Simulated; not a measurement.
# GePt3: a trial structure relaxed, part 4 of 4

Aim: relax GePt3 from this start, structure listed in a database for this formula (C2/m, No. 12), and see where it ends.

DFT PBE, scalar-relativistic, plane waves, PAW.

## (5) Changing settings: mp_grid.shift [0.5, 0.5, 0.5]

input.yaml

```yaml
crystal:
  lattice:
    - [3.9786735446, -3.9718773358, 0.0016206374]
    - [3.9786735446, 3.9718773358, 0.0016206374]
    - [-3.8560916748, 0.0, 3.9743310172]
  atoms:
    - { symbol: Ge, position: [0.2722198757, 0.2722198757, 0.4975779541] }
    - { symbol: Ge, position: [0.7277801243, 0.7277801243, 0.5024220459] }
    - { symbol: Pt, position: [0.266613864, 0.733386136, 0.5] }
    - { symbol: Pt, position: [0.733386136, 0.266613864, 0.5] }
    - { symbol: Pt, position: [0.72112414, 0.72112414, 0.0500771186] }
    - { symbol: Pt, position: [0.27887586, 0.27887586, 0.9499228814] }
    - { symbol: Pt, position: [0.8023762411, 0.1976237589, 0.0] }
    - { symbol: Pt, position: [0.1976237589, 0.8023762411, 0.0] }
basis:
  ecutwfc: 420
kpoints:
  mp_grid: { grid: [8, 8, 10], shift: [0.5, 0.5, 0.5] }
hamiltonian:
  xc: pbe
scf:
  occupations: { method: gaussian, width: 0.1 }
output:
  forces: true
  eigenvalues: true
  stress: true
```

Started as:

```sh
$ dft run input.yaml --threads 4 --pin off --max-ram 8192MiB --backend cpu --events-out ev --progress --plain --runs-dir out
```

Standard output, cut to the lines that bear on the results:

```text
Warning: RAYON_NUM_THREADS=4 ignored (pool sized by the plan → 4); use --threads N
[...]
Pseudopotentials: kind: paw
Pseudopotential: Ge, paw, valence charge 14, recommended cutoff 420 eV (normal), Ge.paw
Pseudopotential: Pt, paw, valence charge 18, recommended cutoff 420 eV (normal), Pt.paw
Functional definition: PBE
[...]
Crystal: 8 atoms, lattice volume = 125.661 Å³
[...]
  atom   5  Pt    -0.00164465     0.00000000     0.00750356
  atom   6  Pt     0.00164465    -0.00000000    -0.00750356
  atom   7  Pt     0.00000000    -0.00215986    -0.00000000
  atom   8  Pt    -0.00000000     0.00215986     0.00000000
[...]
--- Stress (GPa, compression-positive) ---
        0.021396       0.000000      -0.003706
        0.000000      -0.000721       0.000000
       -0.003705       0.000000       0.007345
  P = ⅓ Tr σ = 0.0093 GPa (0.093 kbar)
--- Band table (eV; the first three rows and the last of 180) ---
[...]
```

It took 11 s on 4 threads of Intel Xeon 6975P-C (Granite Rapids), shared host; peak memory 1.5 GiB.

| run | ending | energy change | pressure (GPa) | gap (eV) | force (eV/Å) | cycles | time |
| --- | --- | --- | --- | --- | --- | --- | --- |
| step 4 | converged | 0 | 0.0 | 0.00 | 0.00 | - | 62 s |
| variant | converged | -0.2 meV/atom | 0.0 | 0.00 | 0.01 | 7 | 11 s |

Changing the k-point mesh hardly moves the energy: -0.2 meV/atom.

## (6) Results

What follows sums up all 4 parts. Changes of volume or cell count from the first structure of part 1.

Formation energies count from the elements, computed with the same settings in runs not shown here.

| quantity | value |
| --- | --- |
| cell (conventional) | a = 7.956 Å, b = 7.944 Å, c = 5.538 Å, α = 90.00°, β = 134.10°, γ = 90.00° |
| space group | C2/m (No. 12) |
| volume | 15.71 Å³/atom |
| gap on the mesh | none (metal) |
| formation energy from the elements | -0.317 eV/atom |

In words: The space group stayed C2/m, and from the first guess the volume went from 15.30 to 15.71 Å³/atom. With -0.32 eV/atom it lies under the elements, which doesn't yet make it stable against other compounds of them. The runs treat Pt without spin-orbit coupling.
